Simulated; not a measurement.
## Molecular dynamics of Zr8Be8Si8H4C

Input file:

```yaml
accuracy: low
crystal:
  lattice:
    - [7.461365, 0.0, 0.0]
    - [0.0, 7.23939, 0.0]
    - [0.0, 0.0, 18.384777]
  atoms:
    - { symbol: Zr, position: [0.0, 0.5, 0.0543928] }
    - { symbol: Zr, position: [0.0, 0.0, 0.0543928] }
    - { symbol: Be, position: [0.00011705, 0.74584175, 0.17260156] }
    - { symbol: Be, position: [0.25, 0.25, 0.1129715] }
    - { symbol: Si, position: [9.629e-05, 0.25924674, 0.16821702] }
    - { symbol: Si, position: [0.25, 0.75, 0.1129715] }
    - { symbol: Zr, position: [0.24987716, 0.50295787, 0.22994275] }
    - { symbol: Zr, position: [0.25018061, 0.00301692, 0.2159921] }
    - { symbol: Be, position: [0.25028571, 0.85736945, 0.34387896] }
    - { symbol: Be, position: [0.00435133, 0.25946559, 0.29105052] }
    - { symbol: Si, position: [0.25002668, 0.1713304, 0.34919064] }
    - { symbol: Si, position: [-0.00015315, 0.75682163, 0.29198896] }
    - { symbol: Zr, position: [0.5, 0.5, 0.0543928] }
    - { symbol: Zr, position: [0.5, 0.0, 0.0543928] }
    - { symbol: Be, position: [0.49995059, 0.7457832, 0.17264319] }
    - { symbol: Be, position: [0.75, 0.25, 0.1129715] }
    - { symbol: Si, position: [0.49989117, 0.25950785, 0.16805546] }
    - { symbol: Si, position: [0.75, 0.75, 0.1129715] }
    - { symbol: Zr, position: [0.74989843, 0.49586525, 0.22974761] }
    - { symbol: Zr, position: [0.75012832, -0.00197035, 0.22002562] }
    - { symbol: Be, position: [0.75198527, 0.8732243, 0.3513152] }
    - { symbol: Be, position: [0.49461016, 0.2598552, 0.29053066] }
    - { symbol: Si, position: [0.74853193, 0.20351055, 0.34399686] }
    - { symbol: Si, position: [0.50052181, 0.75797382, 0.29206935] }
    - { symbol: C, position: [0.77708376, 0.78183055, 0.4607017] }
    - { symbol: H, position: [0.87387697, 0.67351952, 0.47409498] }
    - { symbol: H, position: [0.85130307, 0.90760863, 0.44398224] }
    - { symbol: H, position: [0.68330793, 0.72084851, 0.41943193] }
    - { symbol: H, position: [0.6913983, 0.82138926, 0.50651198] }
basis:
  ecutwfc: 420.0
kpoints:
  mp_grid: { grid: [2, 2, 1] }
hamiltonian:
  xc: pbe
  dispersion: d3bj
scf:
  occupations: { method: fermi_dirac, width: 0.15 }
  lower_state_search: "off"
md:
  timestep: 0.75
  n_steps: 160
  ensemble: nvt_langevin
  temperature: 700.0
  initial_velocities: maxwell_boltzmann
  seed: 544653
  friction: 0.02
  constraints: [{ sites: [0, 1, 3, 5, 12, 13, 15, 17] }]
```

Launched with:

```bash
$ dft run input.yaml --threads 2 --pin off --max-ram 5120MiB --backend cpu --events-out ev --progress --plain --runs-dir out
```

It starts from a relaxed structure.

Output, in part (step lines):

```
md step     0: t =     0.00 fs  T =   700.0 K  F+E_penalty+E_count = -39621.74119147 eV  E_kin = 1.900122 eV  (10 SCF iters)
[... lines left out ...]
```

The steps, from the saved trajectory:

| time (fs) | T (K) | potential energy less start (eV) |
| --- | --- | --- |
| 0 | 700 | 0.000 |
| 3.75 | 669 | 0.295 |
| 7.5 | 586 | 0.570 |
| 11.25 | 571 | 0.816 |
| 15 | 475 | 1.217 |
| 18.75 | 487 | 1.320 |
| 22.5 | 389 | 1.334 |
| 26.25 | 542 | 1.098 |
| 30 | 509 | 1.097 |
| 33.75 | 494 | 1.190 |
| 37.5 | 464 | 1.212 |
| 41.25 | 457 | 1.385 |
| 45 | 491 | 1.434 |
| 48.75 | 525 | 1.673 |
| 52.5 | 559 | 1.842 |
| 56.25 | 529 | 1.821 |
| 60 | 459 | 2.011 |
| 63.75 | 489 | 1.863 |
| 67.5 | 606 | 1.568 |
| 71.25 | 579 | 1.677 |
| 75 | 574 | 1.580 |
| 78.75 | 649 | 1.392 |
| 82.5 | 665 | 1.571 |
| 86.25 | 608 | 1.843 |
| 90 | 653 | 1.730 |
| 93.75 | 653 | 1.745 |
| 97.5 | 622 | 1.773 |
| 101.25 | 524 | 1.684 |
| 105 | 605 | 1.592 |
| 108.75 | 633 | 1.701 |
| 112.5 | 587 | 1.862 |
| 116.25 | 492 | 1.824 |
| 120 | 564 | 1.691 |

All steps were run. The mean temperature of the second half is 15 % below the set value. A run of 0.12 ps of so small a system gives no equilibrium averages. Limits of this set-up: coarse k mesh, thin slab, slab without dipole correction, a typed lattice constant that wasn't relaxed here, low accuracy level.

Mean squared displacements from the first frame to the last: Zr 0.02 Å², Be 0.05 Å², Si 0.03 Å², C 0.10 Å², H 2.19 Å².

Last frame:

```xyz
29
Lattice="7.4614 0.0000 0.0000 0.0000 7.2394 0.0000 0.0000 0.0000 18.3848" Properties=species:S:1:pos:R:3
Zr 0.000 3.620 1.000
Zr 0.000 0.000 1.000
Be 0.029 5.199 3.192
Be 1.865 1.810 2.077
Si -0.034 1.861 3.084
Si 1.865 5.429 2.077
Zr 1.885 3.467 4.158
Zr 1.687 -0.116 3.947
Be 1.974 6.538 6.324
Be 0.083 1.869 5.407
Si 2.051 1.442 6.477
Si -0.039 5.569 5.496
Zr 3.731 3.620 1.000
Zr 3.731 0.000 1.000
Be 3.696 5.323 3.100
Be 5.596 1.810 2.077
Si 3.778 1.884 3.199
Si 5.596 5.429 2.077
Zr 5.447 3.673 4.244
Zr 5.474 0.008 3.989
Be 5.907 6.626 6.564
Be 3.672 1.950 5.365
Si 5.659 1.727 6.260
Si 3.717 5.527 5.292
C 5.604 5.475 8.306
H 5.159 5.112 7.328
H 6.531 6.179 8.174
H 4.837 5.986 8.947
H 5.943 4.630 8.844
```

The run took 19 min on 2 threads of Intel(R) Xeon(R) Platinum 8488C (Sapphire Rapids), with other jobs on the host, peak memory 2.1 GiB.
